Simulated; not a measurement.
# BN (Qingsongite): a point defect seen from the nuclei (Sr on a B site), part 2 of 3

Aim: the field gradients at and around a point defect: Sr on a B site in BN (Qingsongite), cell charge -1. The cell is a supercell built from a structure deposited in the COD. Planned: a single point, then a relaxation, then a check of total_charge with shift.

DFT, PBE, plane-wave PAW, default files, scalar-relativistic, as far as a step names no other.

## (3) Ions relaxed

input.yaml: that of step 2 with these lines changed.

```diff
@@ -75 +75,4 @@
     contact_densities: true
+relax:
+  f_tol: 0.03
+  max_steps: 40
```

Started as:

```bash
$ dft run input.yaml --threads 1 --pin off --max-ram 3072MiB --backend cpu --events-out ev --progress --plain --runs-dir out
```

Log:

```text
Warning: output.stress: scf.convergence.dr2_threshold = 1e-7 eV (the SCF's general default) is looser than the 5.4e-9 eV advised for a printed stress (1e-10 eV for each atom of the cell: 54). What an SCF threshold leaves in a stress goes as its square root, and in the free energy as the threshold itself, and one threshold admits the most on a small cell: of the crystals measured, under no hybrid functional and no lock of the moments, on runs that ended without the residual-converged pass, on stresses that held no estimate of that error, the worst erred by over 100 MPa in a component at 1e-7 eV an atom and by under 5 at 1e-10. Every solve of this run answers to scf.convergence.dr2_threshold, and the tensor of one is reported: a single SCF on the reported geometry and on this run's grids (its basis.xc_grid and basis.ecutrho_ratio typed), with scf.convergence.dr2_threshold at 5.4e-9 eV or tighter, prints it and tightens no other solve. Else set scf.convergence.dr2_threshold to 5.4e-9 eV or tighter. The threshold is an SCF's pass mark: one that does not reach it within its budget of iterations ends unconverged, or closes short of it on a stop that the run arms, and scf.convergence.dr2_threshold's page says what that costs each kind of run
Warning: RAYON_NUM_THREADS=1 ignored (pool sized by the plan → 1); use --threads N
Sr: output.efg is read without spin–orbit coupling, which moves field gradients at and beside such atoms by some per cent and up to a factor of two; PAW files take it under magnetization.noncollinear and magnetization.spin_orbit
[... 10 set-up lines as earlier in the session ...]
Crystal: 54 atoms, lattice volume = 318.881 Å³
Basis set: ecut = 420 eV, 6231 PW (Γ), exchange–correlation on 108×108×108 points (8 copies of the dense FFT grid, shifted against one another)
Bands: 166, of which v1, the nominal top of the filled ones, is band 112 counted from 1 (111 counted from 0)
[... 2 set-up lines as earlier in the session ...]
k-points: 4 of 27 (time reversal used)
[... 10 set-up lines as earlier in the session ...]
SCF iter   1: F=—  HF=-17978.025275 eV  |F-HF|=—  |Δ(HF+E_count)|=         —  Δρ=3.82e-2  dr2=8.17e0  ethr=1.77e-3  ⟨swp⟩=7.2  Hψ=2971  notcnv=0  defer=81
preconditioner: auto → Resta (q_TF=auto, 2.572 Å⁻¹)  ε∞=4.1  [insulator: Δε(μ)=1.115 eV  Ē_g=17.553 eV  σ=0.010 eV  W_gap=1.00  n_scr=88 (ndim 8)  ℏωp=31.0 eV  f_vac=0.000  D(μ)=0.00/eV (n_scr^D=0)  ε∞_Penn≈4.1]
SCF iter   2: F=—  HF=-17976.359066 eV  |F-HF|=—  |Δ(HF+E_count)|=    1.67e0  Δρ=2.00e-2  dr2=8.28e-1  ethr=1.77e-3  ⟨swp⟩=3.0  Hψ=1155  notcnv=0  defer=188
SCF iter   3: F=—  HF=-17976.154193 eV  |F-HF|=—  |Δ(HF+E_count)|=   2.05e-1  Δρ=8.30e-3  dr2=2.08e-1  ethr=3.70e-4  ⟨swp⟩=2.0  Hψ=808  notcnv=0  defer=188
SCF iter   4: F=—  HF=-17976.109543 eV  |F-HF|=—  |Δ(HF+E_count)|=   4.47e-2  Δρ=1.59e-3  dr2=6.47e-3  ethr=9.30e-5  ⟨swp⟩=2.8  Hψ=891  notcnv=0  defer=188
SCF iter   5: F=—  HF=-17976.110091 eV  |F-HF|=—  |Δ(HF+E_count)|=   5.48e-4  Δρ=5.33e-4  dr2=7.21e-4  ethr=2.89e-6  ⟨swp⟩=2.5  Hψ=1142  notcnv=0  defer=188
SCF iter   6: F=—  HF=-17976.110069 eV  |F-HF|=—  |Δ(HF+E_count)|=   2.23e-5  Δρ=1.65e-4  dr2=6.45e-5  ethr=3.22e-7  ⟨swp⟩=2.0  Hψ=880  notcnv=0  defer=188
SCF iter   7: F=-17976.110089 eV  HF=-17976.110090 eV  |F-HF|=1.41e-6  |Δ(HF+E_count)|=   2.15e-5  Δρ=3.08e-5  dr2=3.26e-6  ethr=1.00e-8  ⟨swp⟩=5.0  Hψ=2039  notcnv=0
SCF 1 converged in 7 iterations: F = -17976.110089 eV  dr2 = 3.26e-6
relax step   1: F+E_penalty+E_count = -17976.11008873 eV  Δ(F+E_penalty+E_count) = +0.000e0 eV  max|allowed force component| = 1.743e1 eV/Å  Δτ_max = 0.0000 Å  (7 SCF iters, dr2 threshold 2.25e-5 eV, accepted)
Initial density: handed on by an earlier stage of this run
Initial wavefunctions: those handed on with the density
iter 1 solved again at ethr=8.44e-4 eV; its pass at ethr=3.10e-3 eV (dr2=1.89e0 eV) is discarded
SCF iter   1: F=—  HF=-17993.842985 eV  |F-HF|=—  |Δ(HF+E_count)|=         —  Δρ=3.00e-2  dr2=1.91e0  ethr=8.44e-4  ⟨swp⟩=1.0  Hψ=2728  notcnv=0  defer=161
preconditioner: auto → Resta (q_TF=auto, 2.572 Å⁻¹)  ε∞=4.1  [insulator: Δε(μ)=2.595 eV  Ē_g=17.640 eV  σ=0.010 eV  W_gap=1.00  n_scr=88 (ndim 8)  ℏωp=31.0 eV  f_vac=0.000  D(μ)=0.00/eV (n_scr^D=0)  ε∞_Penn≈4.1]
SCF iter   2: F=—  HF=-17993.291892 eV  |F-HF|=—  |Δ(HF+E_count)|=   5.51e-1  Δρ=1.26e-2  dr2=2.58e-1  ethr=8.44e-4  ⟨swp⟩=2.2  Hψ=842  notcnv=0  defer=161
SCF iter   3: F=—  HF=-17993.224912 eV  |F-HF|=—  |Δ(HF+E_count)|=   6.70e-2  Δρ=3.81e-3  dr2=1.89e-2  ethr=1.15e-4  ⟨swp⟩=3.5  Hψ=1242  notcnv=0  defer=189
SCF iter   4: F=—  HF=-17993.221185 eV  |F-HF|=—  |Δ(HF+E_count)|=   3.73e-3  Δρ=7.21e-4  dr2=7.72e-4  ethr=8.45e-6  ⟨swp⟩=2.2  Hψ=952  notcnv=0  defer=189
SCF iter   5: F=—  HF=-17993.221236 eV  |F-HF|=—  |Δ(HF+E_count)|=   5.03e-5  Δρ=1.32e-4  dr2=4.71e-5  ethr=4.46e-8  ⟨swp⟩=3.0  Hψ=2356  notcnv=0
SCF iter   6: F=-17993.221235 eV  HF=-17993.221242 eV  |F-HF|=7.24e-6  |Δ(HF+E_count)|=   6.27e-6  Δρ=6.34e-5  dr2=1.05e-5  ethr=2.10e-8  ⟨swp⟩=4.0  Hψ=1600  notcnv=0
SCF 2 converged in 6 iterations: F = -17993.221235 eV  dr2 = 1.05e-5
relax step   2: F+E_penalty+E_count = -17993.22123477 eV  Δ(F+E_penalty+E_count) = -1.711e1 eV  max|allowed force component| = 8.032e0 eV/Å  Δτ_max = 0.1962 Å  (6 SCF iters, dr2 threshold 1.00e-4 eV, accepted)
iter 1 solved again at ethr=1.62e-3 eV; its pass at ethr=3.10e-3 eV (dr2=3.62e0 eV) is discarded
SCF iter   1: F=—  HF=-17998.813071 eV  |F-HF|=—  |Δ(HF+E_count)|=         —  Δρ=3.58e-2  dr2=3.62e0  ethr=1.62e-3  ⟨swp⟩=1.0  Hψ=2892  notcnv=0  defer=111
preconditioner: auto → Resta (q_TF=auto, 2.572 Å⁻¹)  ε∞=4.1  [insulator: Δε(μ)=2.893 eV  Ē_g=17.747 eV  σ=0.010 eV  W_gap=1.00  n_scr=88 (ndim 8)  ℏωp=31.1 eV  f_vac=0.000  D(μ)=0.00/eV (n_scr^D=0)  ε∞_Penn≈4.1]
SCF iter   2: F=—  HF=-17997.836634 eV  |F-HF|=—  |Δ(HF+E_count)|=   9.76e-1  Δρ=1.60e-2  dr2=6.31e-1  ethr=1.62e-3  ⟨swp⟩=2.2  Hψ=736  notcnv=0  defer=112
SCF iter   3: F=—  HF=-17997.647407 eV  |F-HF|=—  |Δ(HF+E_count)|=   1.89e-1  Δρ=3.23e-3  dr2=1.79e-2  ethr=2.81e-4  ⟨swp⟩=3.0  Hψ=852  notcnv=0  defer=185
SCF iter   4: F=—  HF=-17997.645101 eV  |F-HF|=—  |Δ(HF+E_count)|=   2.31e-3  Δρ=8.99e-4  dr2=1.37e-3  ethr=8.00e-6  ⟨swp⟩=3.0  Hψ=1158  notcnv=0  defer=190
SCF iter   5: F=—  HF=-17997.645287 eV  |F-HF|=—  |Δ(HF+E_count)|=   1.86e-4  Δρ=1.70e-4  dr2=8.35e-5  ethr=6.10e-7  ⟨swp⟩=2.0  Hψ=931  notcnv=0  defer=190
SCF iter   6: F=-17997.645294 eV  HF=-17997.645296 eV  |F-HF|=1.43e-6  |Δ(HF+E_count)|=   9.15e-6  Δρ=5.90e-5  dr2=9.26e-6  ethr=3.73e-8  ⟨swp⟩=4.0  Hψ=1748  notcnv=0
SCF 3 converged in 6 iterations: F = -17997.645294 eV  dr2 = 9.26e-6
relax step   3: F+E_penalty+E_count = -17997.64529429 eV  Δ(F+E_penalty+E_count) = -4.424e0 eV  max|allowed force component| = 2.849e0 eV/Å  Δτ_max = 0.2000 Å  (6 SCF iters, dr2 threshold 1.00e-4 eV, accepted)
[... 9 lines left out ...]
relax step   4: F+E_penalty+E_count = -17999.34121405 eV  Δ(F+E_penalty+E_count) = -1.696e0 eV  max|allowed force component| = 3.949e-1 eV/Å  Δτ_max = 0.0793 Å  (6 SCF iters, dr2 threshold 1.00e-4 eV, accepted)
[... 7 lines left out ...]
relax step   5: F+E_penalty+E_count = -17999.41890316 eV  Δ(F+E_penalty+E_count) = -7.769e-2 eV  max|allowed force component| = 3.038e-2 eV/Å  Δτ_max = 0.0153 Å  (5 SCF iters, dr2 threshold 9.75e-6 eV, accepted)
SCF iter   1: F=—  HF=-17999.419636 eV  |F-HF|=—  |Δ(HF+E_count)|=         —  Δρ=2.37e-4  dr2=1.36e-4  ethr=1.02e-6  ⟨swp⟩=2.0  Hψ=1266  notcnv=0  defer=190
preconditioner: auto → Resta (q_TF=auto, 2.572 Å⁻¹)  ε∞=4.1  [insulator: Δε(μ)=2.878 eV  Ē_g=17.568 eV  σ=0.010 eV  W_gap=1.00  n_scr=88 (ndim 8)  ℏωp=31.0 eV  f_vac=0.000  D(μ)=0.00/eV (n_scr^D=0)  ε∞_Penn≈4.1]
SCF iter   2: F=—  HF=-17999.419615 eV  |F-HF|=—  |Δ(HF+E_count)|=   2.06e-5  Δρ=1.02e-4  dr2=1.92e-5  ethr=6.07e-8  ⟨swp⟩=2.2  Hψ=933  notcnv=0  defer=190
SCF iter   3: F=—  HF=-17999.419396 eV  |F-HF|=—  |Δ(HF+E_count)|=   2.19e-4  Δρ=3.29e-5  dr2=1.81e-6  ethr=8.57e-9  ⟨swp⟩=2.0  Hψ=752  notcnv=0  defer=190
SCF iter   4: F=—  HF=-17999.419396 eV  |F-HF|=—  |Δ(HF+E_count)|=   2.53e-8  Δρ=6.35e-6  dr2=1.09e-7  ethr=8.09e-10  ⟨swp⟩=2.0  Hψ=824  notcnv=0  defer=190
SCF iter   5: F=-17999.419396 eV  HF=-17999.419396 eV  |F-HF|=3.57e-10  |Δ(HF+E_count)|=   1.69e-8  Δρ=1.26e-6  dr2=3.87e-9  ethr=4.46e-11  ⟨swp⟩=4.0  Hψ=1597  notcnv=0
SCF 6 converged in 5 iterations: F = -17999.419396 eV  dr2 = 3.87e-9
relax step   6: F+E_penalty+E_count = -17999.41939635 eV  Δ(F+E_penalty+E_count) = -4.932e-4 eV  max|allowed force component| = 5.487e-3 eV/Å  Δτ_max = 0.0011 Å  (5 SCF iters, accepted)
NSCF: frozen V_eff on 4 k-points
the band table was solved once a step of the walk had ended and its energy, with any forces and stress, was formed, with the checks that follow a solve (3734 applications of the Hamiltonian). They found nothing against the state; the energy, forces and stress were not computed again (output.eigenvalues in the input reference)
SCF converged after 5 iterations
Free energy (F): -17999.419396 eV
Harris-Foulkes:  -17999.419396 eV  (|F-HF|=3.57e-10)
Internal energy: -17999.419396 eV  (E = F + TS)
E sigma→0 (E₀):  -17999.419396 eV
Fermi energy:    15.114723 eV
--- Per-component energies (eV) ---
[... 15 lines left out ...]
--- Forces (eV/Å), atoms counted from 1 ---
  atom   1  Sr    -0.00000000     0.00000000     0.00000000
  atom   2  B      0.00332455     0.00332455     0.00548724
  atom   3  B     -0.00332455    -0.00332455     0.00548724
  atom   4  B      0.00332455     0.00548724     0.00332455
  atom   5  B      0.00142175    -0.00142175    -0.00142175
  atom   6  B     -0.00548724    -0.00332455     0.00332455
[... 48 lines left out ...]
  max |Σ_I F_I| component: 1.08e-15 eV/Å
--- Stress (GPa, compression-positive) ---
       25.817191      -0.000000      -0.000000
       -0.000000      25.817191       0.000000
       -0.000000       0.000000      25.817191
  P = ⅓ Tr σ = 25.8172 GPa (258.172 kbar)
--- PAW observables at the nuclei: V_zz in 10²¹ V/m², potentials from the cell's mean, atoms counted from 1 ---
  atom   1  Sr V_zz =    -0.000000   η = 0.0000   by run symmetry: forbidden   C_q = -0.0000 MHz
            electrostatic potential = -5518.246552 V   contact ρ = 401096.918807 e/Å³
  atom   2  B  V_zz =    +0.780235   η = 0.4813   by run symmetry: allowed   C_q = +0.7658 MHz
            electrostatic potential = -329.029968 V   contact ρ = 486.029138 e/Å³
  atom   3  B  V_zz =    +0.780235   η = 0.4813   by run symmetry: allowed   C_q = +0.7658 MHz
            electrostatic potential = -329.029968 V   contact ρ = 486.029138 e/Å³
  atom   4  B  V_zz =    +0.780235   η = 0.4813   by run symmetry: allowed   C_q = +0.7658 MHz
            electrostatic potential = -329.029968 V   contact ρ = 486.029138 e/Å³
  atom   5  B  V_zz =    +0.055314   η = 0.0000   by run symmetry: allowed   C_q = +0.0543 MHz
            electrostatic potential = -328.362389 V   contact ρ = 485.997897 e/Å³
  atom   6  B  V_zz =    +0.780235   η = 0.4813   by run symmetry: allowed   C_q = +0.7658 MHz
            electrostatic potential = -329.029968 V   contact ρ = 486.029138 e/Å³
  atom   7  B  V_zz =    +0.780235   η = 0.4813   by run symmetry: allowed   C_q = +0.7658 MHz
            electrostatic potential = -329.029968 V   contact ρ = 486.029138 e/Å³
  atom   8  B  V_zz =    +0.780235   η = 0.4813   by run symmetry: allowed   C_q = +0.7658 MHz
            electrostatic potential = -329.029968 V   contact ρ = 486.029138 e/Å³
  atom   9  B  V_zz =    +0.011405   η = 0.0000   by run symmetry: allowed   C_q = +0.0112 MHz
            electrostatic potential = -328.205752 V   contact ρ = 485.914242 e/Å³
  atom  10  B  V_zz =    +0.780235   η = 0.4813   by run symmetry: allowed   C_q = +0.7658 MHz
            electrostatic potential = -329.029968 V   contact ρ = 486.029138 e/Å³
  atom  11  B  V_zz =    +0.055314   η = 0.0000   by run symmetry: allowed   C_q = +0.0543 MHz
            electrostatic potential = -328.362389 V   contact ρ = 485.997897 e/Å³
  atom  12  B  V_zz =    +0.780235   η = 0.4813   by run symmetry: allowed   C_q = +0.7658 MHz
            electrostatic potential = -329.029968 V   contact ρ = 486.029138 e/Å³
  atom  13  B  V_zz =    +0.055314   η = 0.0000   by run symmetry: allowed   C_q = +0.0543 MHz
            electrostatic potential = -328.362389 V   contact ρ = 485.997897 e/Å³
  atom  14  B  V_zz =    +0.055314   η = 0.0000   by run symmetry: allowed   C_q = +0.0543 MHz
            electrostatic potential = -328.362389 V   contact ρ = 485.997897 e/Å³
  atom  15  B  V_zz =    -0.112277   η = 0.7412   by run symmetry: allowed   C_q = -0.1102 MHz
            electrostatic potential = -328.402704 V   contact ρ = 485.951057 e/Å³
  atom  16  B  V_zz =    +0.780235   η = 0.4813   by run symmetry: allowed   C_q = +0.7658 MHz
            electrostatic potential = -329.029968 V   contact ρ = 486.029138 e/Å³
  atom  17  B  V_zz =    -0.112277   η = 0.7412   by run symmetry: allowed   C_q = -0.1102 MHz
            electrostatic potential = -328.402704 V   contact ρ = 485.951057 e/Å³
  atom  18  B  V_zz =    -0.112277   η = 0.7412   by run symmetry: allowed   C_q = -0.1102 MHz
            electrostatic potential = -328.402704 V   contact ρ = 485.951057 e/Å³
  atom  19  B  V_zz =    +0.780235   η = 0.4813   by run symmetry: allowed   C_q = +0.7658 MHz
            electrostatic potential = -329.029968 V   contact ρ = 486.029138 e/Å³
  atom  20  B  V_zz =    +0.780235   η = 0.4813   by run symmetry: allowed   C_q = +0.7658 MHz
            electrostatic potential = -329.029968 V   contact ρ = 486.029138 e/Å³
  atom  21  B  V_zz =    +0.011405   η = 0.0000   by run symmetry: allowed   C_q = +0.0112 MHz
            electrostatic potential = -328.205752 V   contact ρ = 485.914242 e/Å³
  atom  22  B  V_zz =    +0.780235   η = 0.4813   by run symmetry: allowed   C_q = +0.7658 MHz
            electrostatic potential = -329.029968 V   contact ρ = 486.029138 e/Å³
  atom  23  B  V_zz =    -0.112277   η = 0.7412   by run symmetry: allowed   C_q = -0.1102 MHz
            electrostatic potential = -328.402704 V   contact ρ = 485.951057 e/Å³
  atom  24  B  V_zz =    -0.112277   η = 0.7412   by run symmetry: allowed   C_q = -0.1102 MHz
            electrostatic potential = -328.402704 V   contact ρ = 485.951057 e/Å³
  atom  25  B  V_zz =    +0.011405   η = 0.0000   by run symmetry: allowed   C_q = +0.0112 MHz
            electrostatic potential = -328.205752 V   contact ρ = 485.914242 e/Å³
  atom  26  B  V_zz =    -0.112277   η = 0.7412   by run symmetry: allowed   C_q = -0.1102 MHz
            electrostatic potential = -328.402704 V   contact ρ = 485.951057 e/Å³
  atom  27  B  V_zz =    +0.011405   η = 0.0000   by run symmetry: allowed   C_q = +0.0112 MHz
            electrostatic potential = -328.205752 V   contact ρ = 485.914242 e/Å³
  atom  28  N  V_zz =    -9.703598   η = 0.0000   by run symmetry: allowed   C_q = -4.7959 MHz
            electrostatic potential = -521.230550 V   contact ρ = 1410.922290 e/Å³
  atom  29  N  V_zz =    -2.685719   η = 0.1233   by run symmetry: allowed   C_q = -1.3274 MHz
            electrostatic potential = -519.181974 V   contact ρ = 1411.509048 e/Å³
  atom  30  N  V_zz =    -9.703598   η = 0.0000   by run symmetry: allowed   C_q = -4.7959 MHz
            electrostatic potential = -521.230550 V   contact ρ = 1410.922290 e/Å³
  atom  31  N  V_zz =    -2.685719   η = 0.1233   by run symmetry: allowed   C_q = -1.3274 MHz
            electrostatic potential = -519.181974 V   contact ρ = 1411.509048 e/Å³
  atom  32  N  V_zz =    -2.685719   η = 0.1233   by run symmetry: allowed   C_q = -1.3274 MHz
            electrostatic potential = -519.181974 V   contact ρ = 1411.509048 e/Å³
  atom  33  N  V_zz =    -0.337736   η = 0.4161   by run symmetry: allowed   C_q = -0.1669 MHz
            electrostatic potential = -518.585828 V   contact ρ = 1411.433034 e/Å³
  atom  34  N  V_zz =    -9.703598   η = 0.0000   by run symmetry: allowed   C_q = -4.7959 MHz
            electrostatic potential = -521.230550 V   contact ρ = 1410.922290 e/Å³
  atom  35  N  V_zz =    -0.337736   η = 0.4161   by run symmetry: allowed   C_q = -0.1669 MHz
            electrostatic potential = -518.585828 V   contact ρ = 1411.433034 e/Å³
  atom  36  N  V_zz =    -0.337736   η = 0.4161   by run symmetry: allowed   C_q = -0.1669 MHz
            electrostatic potential = -518.585828 V   contact ρ = 1411.433034 e/Å³
  atom  37  N  V_zz =    -2.685719   η = 0.1233   by run symmetry: allowed   C_q = -1.3274 MHz
            electrostatic potential = -519.181974 V   contact ρ = 1411.509048 e/Å³
  atom  38  N  V_zz =    -2.685719   η = 0.1233   by run symmetry: allowed   C_q = -1.3274 MHz
            electrostatic potential = -519.181974 V   contact ρ = 1411.509048 e/Å³
  atom  39  N  V_zz =    -0.337736   η = 0.4161   by run symmetry: allowed   C_q = -0.1669 MHz
            electrostatic potential = -518.585828 V   contact ρ = 1411.433034 e/Å³
  atom  40  N  V_zz =    -2.685719   η = 0.1233   by run symmetry: allowed   C_q = -1.3274 MHz
            electrostatic potential = -519.181974 V   contact ρ = 1411.509048 e/Å³
  atom  41  N  V_zz =    +0.072402   η = 0.0000   by run symmetry: allowed   C_q = +0.0358 MHz
            electrostatic potential = -518.549779 V   contact ρ = 1411.277402 e/Å³
  atom  42  N  V_zz =    +0.072402   η = 0.0000   by run symmetry: allowed   C_q = +0.0358 MHz
            electrostatic potential = -518.549779 V   contact ρ = 1411.277402 e/Å³
  atom  43  N  V_zz =    -0.337736   η = 0.4161   by run symmetry: allowed   C_q = -0.1669 MHz
            electrostatic potential = -518.585828 V   contact ρ = 1411.433034 e/Å³
  atom  44  N  V_zz =    +0.072402   η = 0.0000   by run symmetry: allowed   C_q = +0.0358 MHz
            electrostatic potential = -518.549779 V   contact ρ = 1411.277402 e/Å³
  atom  45  N  V_zz =    -0.337736   η = 0.4161   by run symmetry: allowed   C_q = -0.1669 MHz
            electrostatic potential = -518.585828 V   contact ρ = 1411.433034 e/Å³
  atom  46  N  V_zz =    -9.703598   η = 0.0000   by run symmetry: allowed   C_q = -4.7959 MHz
            electrostatic potential = -521.230550 V   contact ρ = 1410.922290 e/Å³
  atom  47  N  V_zz =    -0.337736   η = 0.4161   by run symmetry: allowed   C_q = -0.1669 MHz
            electrostatic potential = -518.585828 V   contact ρ = 1411.433034 e/Å³
  atom  48  N  V_zz =    -0.337736   η = 0.4161   by run symmetry: allowed   C_q = -0.1669 MHz
            electrostatic potential = -518.585828 V   contact ρ = 1411.433034 e/Å³
  atom  49  N  V_zz =    -0.337736   η = 0.4161   by run symmetry: allowed   C_q = -0.1669 MHz
            electrostatic potential = -518.585828 V   contact ρ = 1411.433034 e/Å³
  atom  50  N  V_zz =    +0.072402   η = 0.0000   by run symmetry: allowed   C_q = +0.0358 MHz
            electrostatic potential = -518.549779 V   contact ρ = 1411.277402 e/Å³
  atom  51  N  V_zz =    -0.337736   η = 0.4161   by run symmetry: allowed   C_q = -0.1669 MHz
            electrostatic potential = -518.585828 V   contact ρ = 1411.433034 e/Å³
  atom  52  N  V_zz =    -0.337736   η = 0.4161   by run symmetry: allowed   C_q = -0.1669 MHz
            electrostatic potential = -518.585828 V   contact ρ = 1411.433034 e/Å³
  atom  53  N  V_zz =    -0.337736   η = 0.4161   by run symmetry: allowed   C_q = -0.1669 MHz
            electrostatic potential = -518.585828 V   contact ρ = 1411.433034 e/Å³
  atom  54  N  V_zz =    +0.000000   η = 0.0000   by run symmetry: forbidden   C_q = +0.0000 MHz
            electrostatic potential = -518.469987 V   contact ρ = 1411.329578 e/Å³
--- Band table (eV) ---
[... 4 lines left out ...]
--- Relaxed structure (6 steps of the walk, 6 accepted, 0 SCFs on fresh bases) ---
  F+E_penalty+E_count = -17999.41939635 eV   max|allowed force component| = 5.487e-3 eV/Å
  atoms:
[... 54 lines left out ...]
--- Löwdin populations: 54 sites ---
  site symbol       q [e]
[... 54 lines left out ...]
  spilling = 0.005469 (of n_electrons = 224.000000)
```

Wall time 2.4 min (1 thread of Arm Neoverse V2, shared host); peak memory 0.77 GiB.

The steps of the relaxation:

```csv
step,energy change (eV),largest force component (eV/Å)
1,0.0000,17.429
2,-17.1111,8.032
3,-21.5352,2.849
4,-23.2311,0.395
5,-23.3088,0.030
6,-23.3093,0.005
```

Largest displacement: 0.422 Å (atom 28 and its like, N); mean 0.050 Å.

At the end: gap on the mesh 2.88 eV, largest force 0.007 eV/Å, pressure 25.8 GPa.

Beside the values of step 2 (V_zz in 10²¹ V/m²):

```csv
site,atoms,"V_zz, PBE","V_zz, PBE relaxed","η, PBE","η, PBE relaxed"
Sr,1,0.00,0.00,–,–
N28,"28, 30, 34, …",-4.21,-9.70,0.00,0.00
B2,"2, 3, 4, …",-0.28,0.78,0.02,0.48
N33,"33, 35, 36, …",0.16,-0.34,0.77,0.42
B15,"15, 17, 18, …",-0.041,-0.11,0.45,0.74
N29,"29, 31, 32, …",-0.46,-2.69,0.09,0.12
B5,"5, 11, 13, …",0.086,0.055,0.00,0.00
B9,"9, 21, 25, …",0.024,0.011,0.00,0.00
N41,"41, 42, 44, …",-0.11,0.072,0.00,0.00
N54,54,0.00,0.00,–,–
```

Site by site (atoms counted from 1):

```csv
site,atoms,distance from the defect (Å),V_zz (10²¹ V/m²),η,C_Q (MHz)
Sr,1,0.00,0.00,–,0 (⁸⁷Sr)
N28,"28, 30, 34, 46",1.99,-9.70,0.00,-4.80 (¹⁴N)
B2,"2, 3, 4, 6, …",2.60,0.78,0.48,0.766 (¹¹B)
N33,"33, 35, 36, 39, …",2.99,-0.34,0.42,-0.167 (¹⁴N)
B15,"15, 17, 18, 23, …",3.61,-0.11,0.74,-0.110 (¹¹B)
N29,"29, 31, 32, 37, …",3.94,-2.69,0.12,-1.33 (¹⁴N)
B5,"5, 11, 13, 14",4.43,0.055,0.00,0.054 (¹¹B)
B9,"9, 21, 25, 27",4.43,0.011,0.00,0.011 (¹¹B)
N54,54,4.70,0.00,–,0 (¹⁴N)
N41,"41, 42, 44, 50",4.70,0.072,0.00,0.036 (¹⁴N)
```

Direction of the V_zz axis (Cartesian unit vector):

```csv
site,atom,x,y,z
B2,2,-0.71,0.71,0.00
B5,5,0.58,-0.58,-0.58
B15,15,-0.71,0.71,0.00
N28,28,0.58,0.58,0.58
N29,29,0.71,0.71,0.00
N33,33,-0.48,0.48,0.73
N41,41,0.58,0.58,0.58
```

The sizes of the gradients above 0.15 moved by over a factor of two in the median, over a factor of two at the site that moves most (small gradients counted from 0.15; N29, -0.46 to -2.69), with a change of sign at B2, N33.

(Continued in part 3 of 3.)
